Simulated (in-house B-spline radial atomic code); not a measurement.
# Np⁴⁰⁺: a scan of exact exchange under G0W0

Question: is there a share of exact exchange at which G0W0 leaves the highest level of Np⁴⁰⁺ where the start put it?

Method: RPA, second order, AC-SOSEX and G0W0 (contour deformation) on a scalar-relativistic mean field, all electrons; no spin-orbit coupling, Breit or QED terms, no two-electron picture change. Code: an in-house B-spline radial atomic code, version 1.

## (1) What is computed

| Property | Result |
| --- | --- |
| element | neptunium (Z = 93) |
| charge | +40 |
| electrons | 53 |
| configuration | [Kr] 4d10 4f7 |
| Hamiltonian | scalar-relativistic (spin-free one-electron X2C), finite nucleus |
| shares of exact exchange | 0.00, 0.10, 0.20, 0.30, 0.40, 0.50, 0.60, 0.70, 0.80, 0.90, 1.00 |

The outer shells:

Np40+
```
[Kr] core
4d [↑↓][↑↓][↑↓][↑↓][↑↓]
4f [↑ ][↑ ][↑ ][↑ ][↑ ][↑ ][↑ ]
```

## (2) The run with 0 % exact exchange

Input settings:

```ini
Z = 93
electrons = 53.0
configuration = [Kr] 4d10 4f7
hamiltonian = x2c
method = pbeh
lmax = 9
exact_exchange_fraction = 0.0
rms_radius = 5.743554869145866
spin_polarised = True
box_radius = 2.47
intervals = 60
```

Started as:

```sh
$ python run_gw.py task.json out
```

The settings of every run stand in task.json; they run in order.

Results of the run (chosen fields of its result record, rounded):

```text
{
  "status": "converged",
  "energies [hartree]": {
    "mean_field": -27859.9283,
    "exx_total": -27854.33779,
    "exchange": -427.8247889,
    "rpa": -4.9227298,
    "rpa_summed": -4.8060477,
    "direct_second_order": -5.2056435,
    "second_order_exchange": 1.4266808,
    "sosex": 1.3886698
  },
  "rpa_by_multipole [hartree]": [-0.994565, -1.72168, -0.801611, -0.556785, -0.314006, -0.205021, -0.111432, -0.0608996, -0.026434, -0.0100876, -0.00289916, -0.000590772, -3.51268e-05],
  "polarisability [bohr^3: independent particles, RPA]": [0.0278326, 0.0221545],
  "gap [hartree]": 11.19348,
  "levels [hartree]": [
    {"name": "4f up", "occ": 1, "e": -66.82009, "sx": -6.443706, "vxc": -4.907084, "sc": 0.07743971, "z": 0.9931479, "qp": -68.28588, "tail": -0.006607935},
    {"name": "4d down", "occ": 1, "e": -79.06801, "sx": -5.798659, "vxc": -4.481208, "sc": 0.007093007, "z": 0.9926167, "qp": -80.38387, "tail": -0.005503818},
    {"name": "4f down", "occ": 0, "e": -66.20504, "sx": -2.72132, "vxc": -4.277168, "sc": -0.247169, "z": 0.9933758, "qp": -64.9033, "tail": -0.006939749}
  ]
}
```

Wall time 5.3 s (1 thread of Intel Xeon Platinum 8488C (Sapphire Rapids), shared host); peak memory 0.16 GiB.

In the record, exx_total is the Hartree-Fock functional on the start's orbitals, rpa_summed the RPA energy up to lmax and rpa the same with the tail beyond it, gap the smallest same-spin excitation energy of the start. For a level, e is the start's value, sx and sc the exchange and correlation self-energies, vxc the start's own term, z the quasi-particle weight, and qp = e + sx − vxc + sc + tail. Deeper levels of weight under 0.85 meet poles of the self-energy and are not shown.

Highest level 4f↑: -1818.27 eV in the start, -1858.15 eV after G0W0, weight 0.99.

The largest part of the RPA energy comes from multipole 1 (36 % of the sum).

## (3) The run with 10 % exact exchange

Changes to the settings of step 2:

```diff
@@ -6,3 +6,3 @@
 lmax = 9
-exact_exchange_fraction = 0.0
+exact_exchange_fraction = 0.1
 rms_radius = 5.743554869145866
```

Results of the run:

```text
{
  "status": "converged",
  "energies [hartree]": {
    "mean_field": -27859.71305,
    "exx_total": -27854.34647,
    "exchange": -427.8361767,
    "rpa": -4.9052618,
    "rpa_summed": -4.7886989,
    "direct_second_order": -5.1844974,
    "second_order_exchange": 1.4214409,
    "sosex": 1.3839378
  },
  "rpa_by_multipole [hartree]": [-0.990403, -1.71444, -0.79903, -0.555051, -0.313209, -0.204514, -0.111236, -0.0608121, -0.0264031, -0.0100774, -0.00289645, -0.000590265, -3.50974e-05],
  "polarisability [bohr^3: independent particles, RPA]": [0.0274382, 0.0219103],
  "gap [hartree]": 11.45958,
  "levels [hartree]": [
    {"name": "4f up", "occ": 1, "e": -66.9803, "sx": -6.443867, "vxc": -5.068563, "sc": 0.07545254, "z": 0.9933014, "qp": -68.28675, "tail": -0.006601903},
    {"name": "4d down", "occ": 1, "e": -79.2083, "sx": -5.796763, "vxc": -4.621127, "sc": 0.005903051, "z": 0.9927825, "qp": -80.38354, "tail": -0.005499203},
    {"name": "4f down", "occ": 0, "e": -66.05796, "sx": -2.717801, "vxc": -4.126084, "sc": -0.2448371, "z": 0.9935201, "qp": -64.90144, "tail": -0.006929423}
  ]
}
```

Run time: 5.5 s. Hardware: 1 thread of Intel Xeon Platinum 8488C (Sapphire Rapids), shared host; peak memory 0.16 GiB.

Highest level 4f↑: -1822.63 eV in the start, -1858.18 eV after G0W0, weight 0.99.

## (4) The run with 20 % exact exchange

Changes to the settings of step 3:

```diff
@@ -6,3 +6,3 @@
 lmax = 9
-exact_exchange_fraction = 0.1
+exact_exchange_fraction = 0.2
 rms_radius = 5.743554869145866
```

Results of the run:

```text
{
  "status": "converged",
  "energies [hartree]": {
    "mean_field": -27859.49873,
    "exx_total": -27854.3542,
    "exchange": -427.8475389,
    "rpa": -4.8880141,
    "rpa_summed": -4.77157,
    "direct_second_order": -5.1636729,
    "second_order_exchange": 1.4162877,
    "sosex": 1.3792771
  },
  "rpa_by_multipole [hartree]": [-0.986283, -1.70732, -0.796476, -0.553337, -0.312417, -0.204013, -0.111041, -0.0607249, -0.0263724, -0.0100672, -0.00289375, -0.000589759, -3.50681e-05],
  "polarisability [bohr^3: independent particles, RPA]": [0.0270573, 0.0216727],
  "gap [hartree]": 11.72561,
  "levels [hartree]": [
    {"name": "4f up", "occ": 1, "e": -67.14054, "sx": -6.444028, "vxc": -5.230073, "sc": 0.07352326, "z": 0.9934488, "qp": -68.28757, "tail": -0.006595839},
    {"name": "4d down", "occ": 1, "e": -79.34859, "sx": -5.794873, "vxc": -4.761033, "sc": 0.00475033, "z": 0.9929419, "qp": -80.38318, "tail": -0.005494559},
    {"name": "4f down", "occ": 0, "e": -65.91108, "sx": -2.71428, "vxc": -3.975394, "sc": -0.2425507, "z": 0.9936592, "qp": -64.89943, "tail": -0.006919056}
  ]
}
```

It took 7.3 s on 1 thread of Intel Xeon Platinum 8488C (Sapphire Rapids), shared host; peak memory 0.16 GiB.

G0W0 moves 4f↑ down by 31.2 eV, to -1858.20 eV.

## (5) The run with 30 % exact exchange

Changes to the settings of step 4:

```diff
@@ -6,3 +6,3 @@
 lmax = 9
-exact_exchange_fraction = 0.2
+exact_exchange_fraction = 0.3
 rms_radius = 5.743554869145866
```

Results of the run:

```text
{
  "status": "converged",
  "energies [hartree]": {
    "mean_field": -27859.28536,
    "exx_total": -27854.36098,
    "exchange": -427.8588748,
    "rpa": -4.8709797,
    "rpa_summed": -4.7546542,
    "direct_second_order": -5.143158,
    "second_order_exchange": 1.4112175,
    "sosex": 1.374685
  },
  "rpa_by_multipole [hartree]": [-0.982204, -1.70031, -0.793946, -0.551641, -0.311632, -0.203516, -0.110847, -0.0606381, -0.0263417, -0.0100571, -0.00289106, -0.000589255, -3.50388e-05],
  "polarisability [bohr^3: independent particles, RPA]": [0.0266893, 0.0214414],
  "gap [hartree]": 11.99158,
  "levels [hartree]": [
    {"name": "4f up", "occ": 1, "e": -67.30081, "sx": -6.444187, "vxc": -5.391616, "sc": 0.07164938, "z": 0.9935905, "qp": -68.28832, "tail": -0.006589746},
    {"name": "4d down", "occ": 1, "e": -79.48887, "sx": -5.792989, "vxc": -4.900926, "sc": 0.003633202, "z": 0.9930953, "qp": -80.38279, "tail": -0.005489889},
    {"name": "4f down", "occ": 0, "e": -65.7644, "sx": -2.710755, "vxc": -3.825099, "sc": -0.2403082, "z": 0.9937934, "qp": -64.89727, "tail": -0.006908648}
  ]
}
```

It took 6.6 s on 1 thread of Intel Xeon Platinum 8488C (Sapphire Rapids), shared host; peak memory 0.16 GiB.

G0W0 moves 4f↑ down by 26.9 eV, to -1858.22 eV.

## (6) The run with 40 % exact exchange

Changes to the settings of step 5:

```diff
@@ -6,3 +6,3 @@
 lmax = 9
-exact_exchange_fraction = 0.3
+exact_exchange_fraction = 0.4
 rms_radius = 5.743554869145866
```

Results of the run:

```text
{
  "status": "converged",
  "energies [hartree]": {
    "mean_field": -27859.07292,
    "exx_total": -27854.36681,
    "exchange": -427.8701846,
    "rpa": -4.8541522,
    "rpa_summed": -4.7379449,
    "direct_second_order": -5.1229417,
    "second_order_exchange": 1.4062271,
    "sosex": 1.3701589
  },
  "rpa_by_multipole [hartree]": [-0.978167, -1.69342, -0.791441, -0.549963, -0.310853, -0.203025, -0.110655, -0.0605517, -0.0263112, -0.010047, -0.00288837, -0.000588751, -3.50095e-05],
  "polarisability [bohr^3: independent particles, RPA]": [0.0263335, 0.0212161],
  "gap [hartree]": 12.25747,
  "levels [hartree]": [
    {"name": "4f up", "occ": 1, "e": -67.46112, "sx": -6.444345, "vxc": -5.553189, "sc": 0.06982858, "z": 0.9937269, "qp": -68.28903, "tail": -0.006583628},
    {"name": "4d down", "occ": 1, "e": -79.62913, "sx": -5.791111, "vxc": -5.040805, "sc": 0.002550124, "z": 0.9932429, "qp": -80.38237, "tail": -0.005485194},
    {"name": "4f down", "occ": 0, "e": -65.61793, "sx": -2.707228, "vxc": -3.675196, "sc": -0.2381082, "z": 0.993923, "qp": -64.89496, "tail": -0.006898202}
  ]
}
```

Run time: 6.1 s. Hardware: 1 thread of Intel Xeon Platinum 8488C (Sapphire Rapids), shared host; peak memory 0.16 GiB.

G0W0 moves 4f↑ down by 22.5 eV, to -1858.24 eV.

## (7) The run with 50 % exact exchange

Changes to the settings of step 6:

```diff
@@ -6,3 +6,3 @@
 lmax = 9
-exact_exchange_fraction = 0.4
+exact_exchange_fraction = 0.5
 rms_radius = 5.743554869145866
```

Results of the run:

```text
{
  "status": "converged",
  "energies [hartree]": {
    "mean_field": -27858.86141,
    "exx_total": -27854.3717,
    "exchange": -427.8814684,
    "rpa": -4.8375256,
    "rpa_summed": -4.7214362,
    "direct_second_order": -5.1030137,
    "second_order_exchange": 1.4013132,
    "sosex": 1.3656964
  },
  "rpa_by_multipole [hartree]": [-0.974169, -1.68663, -0.78896, -0.548303, -0.31008, -0.202538, -0.110463, -0.0604656, -0.0262807, -0.0100369, -0.00288569, -0.000588248, -3.49804e-05],
  "polarisability [bohr^3: independent particles, RPA]": [0.0259891, 0.0209965],
  "gap [hartree]": 12.52329,
  "levels [hartree]": [
    {"name": "4f up", "occ": 1, "e": -67.62146, "sx": -6.444501, "vxc": -5.714795, "sc": 0.06805868, "z": 0.9938582, "qp": -68.28968, "tail": -0.006577487},
    {"name": "4d down", "occ": 1, "e": -79.76939, "sx": -5.78924, "vxc": -5.18067, "sc": 0.001499648, "z": 0.9933851, "qp": -80.38194, "tail": -0.005480478},
    {"name": "4f down", "occ": 0, "e": -65.47165, "sx": -2.703698, "vxc": -3.525687, "sc": -0.2359491, "z": 0.9940481, "qp": -64.8925, "tail": -0.006887717}
  ]
}
```

Wall time 4.5 s (1 thread of Intel Xeon Platinum 8488C (Sapphire Rapids), shared host); peak memory 0.16 GiB.

G0W0 moves 4f↑ down by 18.2 eV, to -1858.26 eV.

## (8) The run with 60 % exact exchange

Changes to the settings of step 7:

```diff
@@ -6,3 +6,3 @@
 lmax = 9
-exact_exchange_fraction = 0.5
+exact_exchange_fraction = 0.6
 rms_radius = 5.743554869145866
```

Results of the run:

```text
{
  "status": "converged",
  "energies [hartree]": {
    "mean_field": -27858.65084,
    "exx_total": -27854.37565,
    "exchange": -427.8927263,
    "rpa": -4.821094,
    "rpa_summed": -4.7051223,
    "direct_second_order": -5.0833643,
    "second_order_exchange": 1.396473,
    "sosex": 1.3612952
  },
  "rpa_by_multipole [hartree]": [-0.97021, -1.67995, -0.786502, -0.54666, -0.309313, -0.202056, -0.110272, -0.06038, -0.0262504, -0.0100268, -0.00288301, -0.000587747, -3.49513e-05],
  "polarisability [bohr^3: independent particles, RPA]": [0.0256555, 0.0207825],
  "gap [hartree]": 12.78904,
  "levels [hartree]": [
    {"name": "4f up", "occ": 1, "e": -67.78183, "sx": -6.444657, "vxc": -5.876432, "sc": 0.06633759, "z": 0.9939847, "qp": -68.29028, "tail": -0.006571326},
    {"name": "4d down", "occ": 1, "e": -79.90963, "sx": -5.787374, "vxc": -5.320522, "sc": 0.0004804124, "z": 0.9935222, "qp": -80.38148, "tail": -0.005475741},
    {"name": "4f down", "occ": 0, "e": -65.32558, "sx": -2.700165, "vxc": -3.376569, "sc": -0.2338297, "z": 0.9941691, "qp": -64.88988, "tail": -0.006877197}
  ]
}
```

Run time: 5.2 s. Hardware: 1 thread of Intel Xeon Platinum 8488C (Sapphire Rapids), shared host; peak memory 0.16 GiB.

The 4f↑ level moves from -1844.44 to -1858.27 eV (weight 0.99).

## (9) The run with 70 % exact exchange

Changes to the settings of step 8:

```diff
@@ -6,3 +6,3 @@
 lmax = 9
-exact_exchange_fraction = 0.6
+exact_exchange_fraction = 0.7
 rms_radius = 5.743554869145866
```

Results of the run:

```text
{
  "status": "converged",
  "energies [hartree]": {
    "mean_field": -27858.4412,
    "exx_total": -27854.37866,
    "exchange": -427.9039585,
    "rpa": -4.804852,
    "rpa_summed": -4.6889977,
    "direct_second_order": -5.0639841,
    "second_order_exchange": 1.3917037,
    "sosex": 1.3569532
  },
  "rpa_by_multipole [hartree]": [-0.96629, -1.67336, -0.784067, -0.545034, -0.308552, -0.201578, -0.110083, -0.0602947, -0.0262202, -0.0100168, -0.00288034, -0.000587246, -3.49222e-05],
  "polarisability [bohr^3: independent particles, RPA]": [0.0253323, 0.0205737],
  "gap [hartree]": 13.05472,
  "levels [hartree]": [
    {"name": "4f up", "occ": 1, "e": -67.94223, "sx": -6.444811, "vxc": -6.038099, "sc": 0.06466338, "z": 0.9941067, "qp": -68.29084, "tail": -0.006565147},
    {"name": "4d down", "occ": 1, "e": -80.04986, "sx": -5.785514, "vxc": -5.460361, "sc": -0.0005088667, "z": 0.9936544, "qp": -80.381, "tail": -0.005470986},
    {"name": "4d up", "occ": 1, "e": -81.14576, "sx": -7.184284, "vxc": -6.593677, "sc": 0.515518, "z": 0.8730918, "qp": -81.22566, "tail": -0.004811836},
    {"name": "4f down", "occ": 0, "e": -65.17971, "sx": -2.696629, "vxc": -3.227842, "sc": -0.2317486, "z": 0.9942861, "qp": -64.88711, "tail": -0.006866641}
  ]
}
```

Wall time 5 s (1 thread of Intel Xeon Platinum 8488C (Sapphire Rapids), shared host); peak memory 0.16 GiB.

Highest level 4f↑: -1848.80 eV in the start, -1858.29 eV after G0W0, weight 0.99.

## (10) The run with 80 % exact exchange

Changes to the settings of step 9:

```diff
@@ -6,3 +6,3 @@
 lmax = 9
-exact_exchange_fraction = 0.7
+exact_exchange_fraction = 0.8
 rms_radius = 5.743554869145866
```

Results of the run:

```text
{
  "status": "converged",
  "energies [hartree]": {
    "mean_field": -27858.23249,
    "exx_total": -27854.38073,
    "exchange": -427.9151652,
    "rpa": -4.7887934,
    "rpa_summed": -4.6730561,
    "direct_second_order": -5.0448636,
    "second_order_exchange": 1.3870028,
    "sosex": 1.3526671
  },
  "rpa_by_multipole [hartree]": [-0.962407, -1.66687, -0.781655, -0.543423, -0.307796, -0.201104, -0.109894, -0.0602098, -0.02619, -0.0100067, -0.00287768, -0.000586746, -3.48932e-05],
  "polarisability [bohr^3: independent particles, RPA]": [0.0250187, 0.0203699],
  "gap [hartree]": 13.32032,
  "levels [hartree]": [
    {"name": "4f up", "occ": 1, "e": -68.10266, "sx": -6.444964, "vxc": -6.199798, "sc": 0.06302784, "z": 0.9942244, "qp": -68.29136, "tail": -0.00656013},
    {"name": "4d down", "occ": 1, "e": -80.19009, "sx": -5.78366, "vxc": -5.600187, "sc": -0.001478185, "z": 0.9937821, "qp": -80.3805, "tail": -0.005467179},
    {"name": "4d up", "occ": 1, "e": -81.36891, "sx": -7.186027, "vxc": -6.819374, "sc": 0.4703574, "z": 0.8987705, "qp": -81.27015, "tail": -0.004947851},
    {"name": "4f down", "occ": 0, "e": -65.03404, "sx": -2.69309, "vxc": -3.079505, "sc": -0.2297107, "z": 0.9943993, "qp": -64.8842, "tail": -0.006857197}
  ]
}
```

Wall time 5.1 s (1 thread of Intel Xeon Platinum 8488C (Sapphire Rapids), shared host); peak memory 0.16 GiB.

G0W0 moves 4f↑ down by 5.13 eV, to -1858.30 eV.

## (11) The run with 90 % exact exchange

Changes to the settings of step 10:

```diff
@@ -6,3 +6,3 @@
 lmax = 9
-exact_exchange_fraction = 0.8
+exact_exchange_fraction = 0.9
 rms_radius = 5.743554869145866
```

Results of the run:

```text
{
  "status": "converged",
  "energies [hartree]": {
    "mean_field": -27858.0247,
    "exx_total": -27854.38188,
    "exchange": -427.9263464,
    "rpa": -4.7729154,
    "rpa_summed": -4.6572949,
    "direct_second_order": -5.0259968,
    "second_order_exchange": 1.3823678,
    "sosex": 1.3484376
  },
  "rpa_by_multipole [hartree]": [-0.958562, -1.66047, -0.779265, -0.541829, -0.307047, -0.200635, -0.109706, -0.0601253, -0.02616, -0.00999675, -0.00287502, -0.000586248, -3.48643e-05],
  "polarisability [bohr^3: independent particles, RPA]": [0.0247144, 0.020171],
  "gap [hartree]": 13.58584,
  "levels [hartree]": [
    {"name": "4f up", "occ": 1, "e": -68.26313, "sx": -6.445116, "vxc": -6.361528, "sc": 0.06144207, "z": 0.994338, "qp": -68.29183, "tail": -0.006553897},
    {"name": "4d down", "occ": 1, "e": -80.3303, "sx": -5.781813, "vxc": -5.74, "sc": -0.002410912, "z": 0.9939053, "qp": -80.37998, "tail": -0.005462372},
    {"name": "4d up", "occ": 1, "e": -81.59217, "sx": -7.187764, "vxc": -7.04517, "sc": 0.4320723, "z": 0.9223554, "qp": -81.30776, "tail": -0.005068193},
    {"name": "4f down", "occ": 0, "e": -64.88857, "sx": -2.689549, "vxc": -2.931558, "sc": -0.2277026, "z": 0.9945088, "qp": -64.88111, "tail": -0.006846547}
  ]
}
```

It took 6.3 s on 1 thread of Intel Xeon Platinum 8488C (Sapphire Rapids), shared host; peak memory 0.16 GiB.

Highest level 4f↑: -1857.53 eV in the start, -1858.32 eV after G0W0, weight 0.99.

## (12) The run with 100 % exact exchange

Changes to the settings of step 11:

```diff
@@ -6,3 +6,3 @@
 lmax = 9
-exact_exchange_fraction = 0.9
+exact_exchange_fraction = 1.0
 rms_radius = 5.743554869145866
```

Results of the run:

```text
{
  "status": "converged",
  "energies [hartree]": {
    "mean_field": -27857.81785,
    "exx_total": -27854.38209,
    "exchange": -427.9375024,
    "rpa": -4.7572123,
    "rpa_summed": -4.6417082,
    "direct_second_order": -5.0073749,
    "second_order_exchange": 1.3777965,
    "sosex": 1.3442615
  },
  "rpa_by_multipole [hartree]": [-0.954754, -1.65416, -0.776897, -0.540251, -0.306302, -0.20017, -0.109519, -0.0600411, -0.02613, -0.00998679, -0.00287237, -0.00058575, -3.48354e-05],
  "polarisability [bohr^3: independent particles, RPA]": [0.024419, 0.0199767],
  "gap [hartree]": 13.85129,
  "levels [hartree]": [
    {"name": "4f up", "occ": 1, "e": -68.42362, "sx": -6.445267, "vxc": -6.523288, "sc": 0.05989793, "z": 0.9944478, "qp": -68.29225, "tail": -0.006547653},
    {"name": "4d down", "occ": 1, "e": -80.4705, "sx": -5.779971, "vxc": -5.8798, "sc": -0.003317118, "z": 0.9940244, "qp": -80.37944, "tail": -0.005457552},
    {"name": "4d up", "occ": 1, "e": -81.81552, "sx": -7.189495, "vxc": -7.271066, "sc": 0.4015224, "z": 0.9363433, "qp": -81.33757, "tail": -0.005134231},
    {"name": "4p down", "occ": 1, "e": -94.66832, "sx": -6.983073, "vxc": -7.087554, "sc": 0.5341789, "z": 0.8944316, "qp": -94.03405, "tail": -0.004390157},
    {"name": "4f down", "occ": 0, "e": -64.74331, "sx": -2.686005, "vxc": -2.784, "sc": -0.2257293, "z": 0.9946149, "qp": -64.87788, "tail": -0.006835867}
  ]
}
```

Run time: 6.3 s. Hardware: 1 thread of Intel Xeon Platinum 8488C (Sapphire Rapids), shared host; peak memory 0.16 GiB.

Highest level 4f↑: -1861.90 eV in the start, -1858.33 eV after G0W0, weight 0.99.

## (13) All runs in one table

```csv
share,level,mean field (eV),G0W0 (eV),weight,RPA (hartree),RPA+SOSEX (hartree),"α, direct RPA (bohr³)",time,miss (eV)
0.00,4f↑,-1818.27,-1858.15,0.993,-4.92273,-3.53406,0.02215,5.3 s,+38.2
0.10,4f↑,-1822.63,-1858.18,0.993,-4.90526,-3.52132,0.02191,5.5 s,+38.2
0.20,4f↑,-1826.99,-1858.20,0.993,-4.88801,-3.50874,0.02167,7.3 s,+38.2
0.30,4f↑,-1831.35,-1858.22,0.994,-4.87098,-3.49629,0.02144,6.6 s,+38.2
0.40,4f↑,-1835.71,-1858.24,0.994,-4.85415,-3.48399,0.02122,6.1 s,+38.2
0.50,4f↑,-1840.07,-1858.26,0.994,-4.83753,-3.47183,0.02100,4.5 s,+38.3
0.60,4f↑,-1844.44,-1858.27,0.994,-4.82109,-3.45980,0.02078,5.2 s,+38.3
0.70,4f↑,-1848.80,-1858.29,0.994,-4.80485,-3.44790,0.02057,5 s,+38.3
0.80,4f↑,-1853.17,-1858.30,0.994,-4.78879,-3.43613,0.02037,5.1 s,+38.3
0.90,4f↑,-1857.53,-1858.32,0.994,-4.77292,-3.42448,0.02017,6.3 s,+38.3
1.00,4f↑,-1861.90,-1858.33,0.994,-4.75721,-3.41295,0.01998,6.3 s,+38.3
```

The miss is the G0W0 removal energy (the level with its sign changed) less the tabulated theoretical ionisation energy, 1820.0 ± 90 eV. Times are single runs on a shared host.

## (14) Summary of results

| quantity | value |
| --- | --- |
| highest level, mean field (range over the runs) | -1861.90 to -1818.27 eV |
| highest level, G0W0 (range over the runs) | -1858.33 to -1858.15 eV |
| RPA correlation energy | -4.923 to -4.757 hartree |
| RPA+SOSEX | -3.5341 to -3.4130 hartree |
| tabulated theoretical ionisation energy (4f shell) | 1820.0 ± 90 eV (NIST Atomic Spectra Database, ionization energies) |
| G0W0 removal energy less that value | +38.2 to +38.3 eV |

What this shows: The starts spread the highest level over 43.6 eV; after G0W0 0.17 eV remain, 0.40 % of that. Without exact exchange the level is bound too weakly, and G0W0 lowers it by 40 eV. The correction changes sign near 92 % exact exchange, where the start's level already equals its G0W0 level. RPA gives the most correlation at 0 % exact exchange and the least at 100 % exact exchange (3.4 % apart); over the runs it loosely follows the gap of the start, as smaller excitation energies give more correlation. All G0W0 removal energies agree with the tabulated theoretical ionisation energy, 1820.0 ± 90 eV, within its uncertainty. Spin-orbit coupling, which splits the 4f shell strongly in so heavy an element, is left out.
